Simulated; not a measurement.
# AsH2+ (singlet): correlated methods under varied settings at distance As1–H3 = 3.319 Å

Aim: run AsH2+ (singlet) at one geometry under a spread of methods and options, and see what each costs and gives.

Computed with an electronic-structure code, Gaussian basis. Level: the settings change from run to run.

22 further runs of the same task are left out: 15 that didn't finish, 7 set aside as unsound or not needed. Runs told in other sessions of the task aren't counted.

## (1) The geometry

The geometry derives from a PBE0/def2-TZVP stationary point (not a proven minimum). One bond is set to the value named and the two fragments are kept rigid. No spin-orbit coupling is included. The filled d shell of As may be among the frozen orbitals whatever the setting's name suggests.

3 atoms, charge 1, spin multiplicity 1.

Atoms are counted from 1 here; the program's logs count them from 0.

Bond lengths: As1–H2 1.530 Å.

Geometry (Å):

```xyz
3
AsH2
As    0.00000   -0.04454   -0.01671
H     0.00000    1.02816   -1.10761
H     0.00000    2.28252    2.34984
```

## (2) HF/cc-pVDZ

in.yaml

```yaml
crystal:
  periodic: [false, false, false]
  atoms:
    - {symbol: As, position_ang: [0.000000, -0.044539, -0.016712]}
    - {symbol: H, position_ang: [0.000000, 1.028160, -1.107611]}
    - {symbol: H, position_ang: [0.000000, 2.282517, 2.349840]}
basis:
  gaussian: {orbitals: cc-pVDZ}
total_charge: 1
magnetization: {spin_polarized: false}
hamiltonian: {xc: hf}
output: {orbitals: {seedname: orbitals}}
```

On the command line:

```sh
$ dft run in.yaml --threads 1 --pin off --events-out ev --progress --plain --max-ram 2393MiB
```

What it wrote:

```text
Functional definition: HF
  name "HF"
  cite "Fock, Z. Phys. 61, 126 (1930) doi:10.1007/BF01340294"
  parent pbe
  exchange = exact_x
  correlation = 0
418 factors; integrals over basis functions are off by at most 1.0e-3 eV
mean field evaluation 1: about -60810.3758 eV, gradient 1.1e1 eV
mean field evaluation 2: about -60810.3769 eV, gradient 1.1e1 eV
mean field evaluation 4: about -60811.6695 eV, gradient 1.9e0 eV
mean field evaluation 8: about -60811.6913 eV, gradient 1.5e-3 eV
mean field evaluation 16: about -60811.1421 eV, gradient 2.4e0 eV
mean field evaluation 32: about -60808.8257 eV, gradient 5.8e0 eV
mean field -60811.69127618 eV, -2234.7884347548 hartree, gradient 1.1e-5 eV, S^2 0.000000; 0 other end points of the search recorded, 0 dependent functions left out
reference -60811.69127618 eV, -2234.7884347548 hartree; 17, 17 occupied and 20, 20 virtual orbitals, 418 factors
Total energy: -60811.69127618 eV, -2234.7884347548 hartree
```

Run time: 0.39 s. Hardware: 1 thread of Arm Neoverse V1, shared host.

## (3) NEVPT2(6,6)/def2-SVPD

in.yaml

```yaml
crystal:
  periodic: [false, false, false]
  atoms:
    - {symbol: As, position_ang: [0.000000, -0.044539, -0.016712]}
    - {symbol: H, position_ang: [0.000000, 1.028160, -1.107611]}
    - {symbol: H, position_ang: [0.000000, 2.282517, 2.349840]}
basis:
  gaussian: {orbitals: def2-SVPD}
total_charge: 1
correlation: {method: sc_nevpt2, electrons: outside_noble_gas, active_space: {window: {electrons: 6, orbitals: 6}, states: [{multiplicity: 1, weights: [1, 0.5, 1]}, {multiplicity: 3, weights: [1]}]}}
output: {forces: true}
```

Same command.

What it wrote:

```text
Functional definition: HF
  name "HF"
  cite "Fock, Z. Phys. 61, 126 (1930) doi:10.1007/BF01340294"
  parent pbe
  exchange = exact_x
  correlation = 0
854 factors; integrals over basis functions are off by at most 1.6e-7 eV
mean field evaluation 1: about -60803.6737 eV, gradient 1.2e1 eV
mean field evaluation 2: about -60803.6826 eV, gradient 1.2e1 eV
mean field evaluation 4: about -60804.9877 eV, gradient 2.0e0 eV
mean field evaluation 8: about -60805.0160 eV, gradient 6.8e-4 eV
mean field evaluation 16: about -60802.2819 eV, gradient 4.0e-1 eV
mean field evaluation 32: about -60805.0147 eV, gradient 3.9e-1 eV
mean field -60805.01599580 eV, -2234.5431227253 hartree, gradient 2.8e-6 eV, S^2 0.000000; 5 other end points of the search recorded, 0 dependent functions left out; unrestricted orbitals would lower it
reference -60805.01599580 eV, -2234.5431227253 hartree; 17, 17 occupied and 37, 37 virtual orbitals, 854 factors
state -60808.59889747 eV, -2234.6747919332 hartree
state -60808.53549895 eV, -2234.6724620805 hartree
state -60805.42882025 eV, -2234.5582937443 hartree
state -60808.59889747 eV, -2234.6747919332 hartree; corrected -60810.02484433 eV, -2234.7271945139 hartree
state -60808.53549895 eV, -2234.6724620805 hartree; corrected -60809.93501466 eV, -2234.7238933342 hartree
state -60805.42882025 eV, -2234.5582937443 hartree; corrected -60806.73926945 eV, -2234.6064518642 hartree
state -60808.55744596 eV, -2234.6732686183 hartree
state -60808.55744596 eV, -2234.6732686183 hartree; corrected -60809.95903077 eV, -2234.7247759100 hartree
the calculation of the forces begins
Total energy: -60809.05447196 eV, -2234.6915339872 hartree
Atom 0 at     0.000000    -0.044539    -0.016712 Å, force    -0.000000    -0.556717     0.916376 eV/Å
Atom 1 at     0.000000     1.028160    -1.107611 Å, force     0.000000     0.737168    -0.718485 eV/Å
Atom 2 at     0.000000     2.282517     2.349840 Å, force     0.000000    -0.180450    -0.197891 eV/Å
Dipole moment:    -0.000000     0.135377    -0.113093 e Å
```

Wall time 5.5 s (1 thread of Arm Neoverse V1, shared host).

From the report: 200 determinants; active occupations (of the averaged states) 1.97, 1.68, 1.09, 0.72, 0.49, 0.04.

## (4) HF/def2-TZVP

in.yaml

```yaml
crystal:
  periodic: [false, false, false]
  atoms:
    - {symbol: As, position_ang: [0.000000, -0.044539, -0.016712]}
    - {symbol: H, position_ang: [0.000000, 1.028160, -1.107611]}
    - {symbol: H, position_ang: [0.000000, 2.282517, 2.349840]}
basis:
  gaussian: {orbitals: def2-TZVP, fitting: {mean_field: def2-universal-jkfit}}
total_charge: 1
magnetization: {spin_polarized: false}
hamiltonian: {xc: hf}
output: {forces: true, orbitals: {seedname: orbitals}}
```

The command is unchanged.

What it wrote:

```text
Functional definition: HF
  name "HF"
  cite "Fock, Z. Phys. 61, 126 (1930) doi:10.1007/BF01340294"
  parent pbe
  exchange = exact_x
  correlation = 0
302 factors; integrals over basis functions are off by at most 1.4e0 eV
mean field evaluation 1: about -60811.2248 eV, gradient 1.3e1 eV
mean field evaluation 2: about -60811.7675 eV, gradient 1.5e1 eV
mean field evaluation 4: about -60812.5496 eV, gradient 3.7e-1 eV
mean field evaluation 8: about -60811.0897 eV, gradient 9.5e0 eV
mean field evaluation 16: about -60812.5214 eV, gradient 6.9e-1 eV
mean field evaluation 32: about -60789.0891 eV, gradient 2.2e1 eV
mean field -60812.55145792 eV, -2234.8200458507 hartree, gradient 6.4e-6 eV, S^2 0.000000; 0 other end points of the search recorded, 0 dependent functions left out
the calculation of the forces begins
reference -60812.55145792 eV, -2234.8200458507 hartree; 17, 17 occupied and 43, 43 virtual orbitals, 302 factors
Total energy: -60812.55145792 eV, -2234.8200458507 hartree
Atom 0 at     0.000000    -0.044539    -0.016712 Å, force     0.000000     1.502097     1.084556 eV/Å
Atom 1 at     0.000000     1.028160    -1.107611 Å, force    -0.000000    -0.211412     0.239183 eV/Å
Atom 2 at     0.000000     2.282517     2.349840 Å, force    -0.000000    -1.290685    -1.323740 eV/Å
Dipole moment:    -0.000000     0.589038     0.397022 e Å
```

Wall time 0.39 s (1 thread of Arm Neoverse V1, shared host).

## (5) BCCD(T) on UHF/def2-SVP

in.yaml

```yaml
crystal:
  periodic: [false, false, false]
  atoms:
    - {symbol: As, position_ang: [0.000000, -0.044539, -0.016712]}
    - {symbol: H, position_ang: [0.000000, 1.028160, -1.107611]}
    - {symbol: H, position_ang: [0.000000, 2.282517, 2.349840]}
basis:
  gaussian: {orbitals: def2-SVP}
total_charge: 1
magnetization: {spin_polarized: true, initial_magnetization: 0}
hamiltonian: {pseudopotentials: {relativity: scalar}}
correlation: {method: bccd_t, electrons: outside_noble_gas}
```

The command is unchanged.

What it wrote:

```text
Functional definition: HF
  name "HF"
  cite "Fock, Z. Phys. 61, 126 (1930) doi:10.1007/BF01340294"
  parent pbe
  exchange = exact_x
  correlation = 0
417 factors; integrals over basis functions are off by at most 9.1e-4 eV
mean field evaluation 1: about -61332.1991 eV, gradient 8.6e0 eV
mean field evaluation 2: about -61332.2027 eV, gradient 8.6e0 eV
mean field evaluation 4: about -61333.5008 eV, gradient 1.4e0 eV
mean field evaluation 8: about -61333.5242 eV, gradient 7.8e-4 eV
mean field evaluation 16: about -61336.4408 eV, gradient 7.0e-1 eV
mean field evaluation 32: about -61336.4555 eV, gradient 1.6e-5 eV
mean field evaluation 64: about -61336.4469 eV, gradient 5.0e-1 eV
mean field evaluation 96: about -61333.5242 eV, gradient 9.9e-6 eV
mean field evaluation 128: about -61336.4545 eV, gradient 9.0e-2 eV
mean field evaluation 160: about -61336.4554 eV, gradient 1.6e-2 eV
mean field evaluation 192: about -61336.4297 eV, gradient 2.6e0 eV
mean field evaluation 224: about -61336.4546 eV, gradient 5.1e-2 eV
mean field evaluation 256: about -61336.4485 eV, gradient 2.0e-3 eV
mean field evaluation 288: about -61334.2483 eV, gradient 1.6e-3 eV
mean field evaluation 320: about -61334.0201 eV, gradient 5.0e-1 eV
mean field evaluation 352: about -61334.2483 eV, gradient 1.3e-1 eV
mean field evaluation 384: about -61330.5394 eV, gradient 9.6e0 eV
mean field evaluation 416: about -61336.4485 eV, gradient 9.3e-4 eV
mean field evaluation 448: about -61334.0916 eV, gradient 2.5e-3 eV
mean field evaluation 480: about -61332.4879 eV, gradient 7.5e-4 eV
mean field evaluation 512: about -61331.4706 eV, gradient 1.7e0 eV
mean field evaluation 544: about -61330.8629 eV, gradient 3.0e-2 eV
mean field evaluation 576: about -61336.4555 eV, gradient 6.6e-4 eV
mean field evaluation 608: about -61330.2617 eV, gradient 1.1e1 eV
mean field evaluation 640: about -61332.4879 eV, gradient 1.7e-2 eV
mean field evaluation 672: about -61336.4555 eV, gradient 1.4e-1 eV
mean field evaluation 704: about -61336.4455 eV, gradient 8.6e-1 eV
mean field evaluation 736: about -61334.0916 eV, gradient 4.3e-3 eV
mean field evaluation 768: about -61333.9938 eV, gradient 9.9e-1 eV
mean field evaluation 800: about -61333.9952 eV, gradient 8.8e-2 eV
mean field -61336.45546305 eV, -2254.0731629243 hartree, gradient 3.3e-10 eV, S^2 1.011763; 19 other end points of the search recorded, 0 dependent functions left out
determinant -61336.45546305 eV, -2254.0731629243 hartree, with singles and doubles -61338.85601422 eV, -2254.1613815528 hartree
determinant -61336.44853605 eV, -2254.0729083618 hartree, with singles and doubles -61338.85537701 eV, -2254.1613581357 hartree
determinant -61334.24825921 eV, -2253.9920496792 hartree, with singles and doubles -61336.28298422 eV, -2254.0668244443 hartree
determinant -61334.09160586 eV, -2253.9862927748 hartree, with singles and doubles -61336.31644763 eV, -2254.0680542020 hartree
determinant -61334.00266097 eV, -2253.9830241103 hartree, with singles and doubles -61336.23999415 eV, -2254.0652445884 hartree
determinant -61336.45546305 eV, -2254.0731629243 hartree, with singles and doubles -61338.85000647 eV, -2254.1611607718 hartree
determinant -61336.44853605 eV, -2254.0729083618 hartree, with singles and doubles -61338.85646767 eV, -2254.1613982166 hartree
14 core orbitals not correlated: weight in the atoms' cores, before any rotation towards them, 1.000 or more for the frozen orbitals, at most 0.000 for the correlated occupied ones
reference -61336.44853605 eV, -2254.0729083618 hartree; 3, 3 occupied and 25, 25 virtual orbitals, 417 factors
second order -1.79407401 eV of doubles, -0.00000000 eV of singles
cycle   1  -2.40678222 eV  change    1.1e-3 eV  update   3.2e-3
cycle   2  -2.40590456 eV  change    8.8e-4 eV  update   9.1e-4
cycle   3  -2.40565100 eV  change    2.5e-4 eV  update   4.9e-4
cycle   4  -2.40578203 eV  change   -1.3e-4 eV  update   2.2e-4
cycle   5  -2.40583979 eV  change   -5.8e-5 eV  update   1.6e-4
cycle   6  -2.40587292 eV  change   -3.3e-5 eV  update   1.4e-4
cycle   7  -2.40600769 eV  change   -1.3e-4 eV  update   1.2e-4
cycle   8  -2.40616489 eV  change   -1.6e-4 eV  update   7.8e-5
cycle   9  -2.40620166 eV  change   -3.7e-5 eV  update   3.1e-5
cycle  10  -2.40620555 eV  change   -3.9e-6 eV  update   1.4e-5
cycle  11  -2.40620782 eV  change   -2.3e-6 eV  update   7.9e-6
cycle  12  -2.40620907 eV  change   -1.2e-6 eV  update   3.3e-6
perturbative correction -0.04926592 eV, -0.0018104890 hartree
Total energy: -61338.90401103 eV, -2254.1631454031 hartree
Relativity: scalar
```

It took 6.5 s on 1 thread of Arm Neoverse V1, shared host.

From the report: ⟨S²⟩ of the determinant 0.986 (pure singlet: 0.00); correlation -2.4555 eV; largest double amplitude 0.07. The determinant of BCCD(T) (⟨S²⟩ 0.99) is far from a pure spin state, so its energy mixes those of several spin states; that is harmless only where they are near-degenerate.

## (6) MRCISD+Q(relaxed)(4,2)/STO-3G

in.yaml

```yaml
crystal:
  periodic: [false, false, false]
  atoms:
    - {symbol: As, position_ang: [0.000000, -0.044539, -0.016712]}
    - {symbol: H, position_ang: [0.000000, 1.028160, -1.107611]}
    - {symbol: H, position_ang: [0.000000, 2.282517, 2.349840]}
basis:
  gaussian: {orbitals: STO-3G, point_charges: [{charge: -0.50, position_ang: [3.470, -0.146, -0.307]}]}
total_charge: 1
correlation: {method: fic_mrcisd_q_relaxed, electrons: valence, active_space: {window: {electrons: 4, orbitals: 2}}}
```

Same command.

What it wrote:

```text
Functional definition: HF
  name "HF"
  cite "Fock, Z. Phys. 61, 126 (1930) doi:10.1007/BF01340294"
  parent pbe
  exchange = exact_x
  correlation = 0
195 factors; integrals over basis functions are off by at most 7.9e-6 eV
mean field evaluation 1: about -60135.0711 eV, gradient 7.5e0 eV
mean field evaluation 2: about -60135.0704 eV, gradient 7.5e0 eV
mean field evaluation 4: about -60135.7817 eV, gradient 7.7e-1 eV
mean field evaluation 8: about -60135.7875 eV, gradient 4.7e-7 eV
mean field evaluation 16: about -60134.6821 eV, gradient 9.0e0 eV
mean field -60135.78752092 eV, -2209.9494298931 hartree, gradient 1.1e-6 eV, S^2 0.000000; 3 other end points of the search recorded, 0 dependent functions left out; unrestricted orbitals would lower it
reference -60135.78752092 eV, -2209.9494298931 hartree; 17, 17 occupied and 3, 3 virtual orbitals, 195 factors
state -60135.78752092 eV, -2209.9494298931 hartree
contracted CI cycle   1: correlation 0.00000000 eV, 0.0000000000 hartree, residual 7.68e0 eV
contracted CI cycle   2: correlation -4.10245027 eV, -0.1507622668 hartree, residual 3.84e0 eV
contracted CI cycle   3: correlation -4.95979402 eV, -0.1822690683 hartree, residual 1.87e0 eV
contracted CI cycle   4: correlation -5.08950954 eV, -0.1870360260 hartree, residual 4.56e-1 eV
contracted CI cycle   5: correlation -5.09664086 eV, -0.1872980971 hartree, residual 2.07e-1 eV
contracted CI cycle   6: correlation -5.09786142 eV, -0.1873429517 hartree, residual 1.06e-1 eV
contracted CI cycle   7: correlation -5.09819512 eV, -0.1873552149 hartree, residual 5.16e-2 eV
contracted CI cycle   8: correlation -5.09828139 eV, -0.1873583855 hartree, residual 1.98e-2 eV
contracted CI cycle   9: correlation -5.09829965 eV, -0.1873590562 hartree, residual 8.91e-3 eV
contracted CI cycle  10: correlation -5.09830379 eV, -0.1873592084 hartree, residual 7.23e-3 eV
contracted CI cycle  11: correlation -5.09830529 eV, -0.1873592637 hartree, residual 3.85e-3 eV
contracted CI cycle  12: correlation -5.09830629 eV, -0.1873593006 hartree, residual 4.02e-3 eV
contracted CI cycle  13: correlation -5.09830773 eV, -0.1873593534 hartree, residual 4.75e-3 eV
contracted CI cycle  14: correlation -5.09830890 eV, -0.1873593964 hartree, residual 3.96e-3 eV
contracted CI cycle  15: correlation -5.09830981 eV, -0.1873594298 hartree, residual 3.93e-3 eV
contracted CI cycle  16: correlation -5.09831051 eV, -0.1873594555 hartree, residual 2.44e-3 eV
contracted CI cycle  17: correlation -5.09831072 eV, -0.1873594631 hartree, residual 1.74e-3 eV
contracted CI cycle  18: correlation -5.09831080 eV, -0.1873594661 hartree, residual 8.35e-4 eV
contracted CI cycle  19: correlation -5.09831082 eV, -0.1873594668 hartree, residual 2.67e-4 eV
contracted CI cycle  20: correlation -5.09831082 eV, -0.1873594668 hartree, residual 8.64e-5 eV
state -60135.78752092 eV, -2209.9494298931 hartree; corrected -60144.60236478 eV, -2210.2733694300 hartree
WARN: 2 active orbitals are nearly empty or full. The corrections depend on them more than the energy does, and are more stable in an active space without them
Total energy: -60144.60236478 eV, -2210.2733694300 hartree
```

Run time: 0.52 s. Hardware: 1 thread of Arm Neoverse V1, shared host.

From the report: 1 determinant; active occupations 2.00, 2.00. The report marks this result as in doubt.

## (7) CISD/6-31G*

in.yaml

```yaml
crystal:
  periodic: [false, false, false]
  atoms:
    - {symbol: As, position_ang: [0.000000, -0.044539, -0.016712]}
    - {symbol: H, position_ang: [0.000000, 1.028160, -1.107611]}
    - {symbol: H, position_ang: [0.000000, 2.282517, 2.349840]}
basis:
  gaussian: {orbitals: "6-31G*"}
total_charge: 1
correlation: {active_space: {ras: {orbitals: [8, 0, 22], electrons: 16, max_holes: 2, max_particles: 2}, fixed_orbitals: true}}
scf: {lower_state_search: light}
```

Launched as before.

What it wrote:

```text
Functional definition: HF
  name "HF"
  cite "Fock, Z. Phys. 61, 126 (1930) doi:10.1007/BF01340294"
  parent pbe
  exchange = exact_x
  correlation = 0
396 factors; integrals over basis functions are off by at most 5.5e-4 eV
mean field evaluation 1: about -60802.9170 eV, gradient 1.3e1 eV
mean field evaluation 2: about -60802.9168 eV, gradient 1.3e1 eV
mean field evaluation 4: about -60804.4311 eV, gradient 2.2e0 eV
mean field evaluation 8: about -60804.4594 eV, gradient 1.4e-4 eV
mean field evaluation 16: about -60801.7735 eV, gradient 4.4e-2 eV
mean field evaluation 32: about -60801.7834 eV, gradient 1.0e0 eV
mean field evaluation 64: about -60804.4594 eV, gradient 6.0e-7 eV
mean field -60804.45936431 eV, -2234.5226668957 hartree, gradient 6.0e-7 eV, S^2 0.000000; 6 other end points of the search recorded, 0 dependent functions left out
reference -60804.45936431 eV, -2234.5226668957 hartree; 17, 17 occupied and 22, 22 virtual orbitals, 396 factors
state -60811.91344821 eV, -2234.7965994263 hartree
Total energy: -60811.91344821 eV, -2234.7965994263 hartree
```

Wall time 1.4 s (1 thread of Arm Neoverse V1, shared host).

From the report: 23,129 determinants.

(Continued in part 2 of 2.)
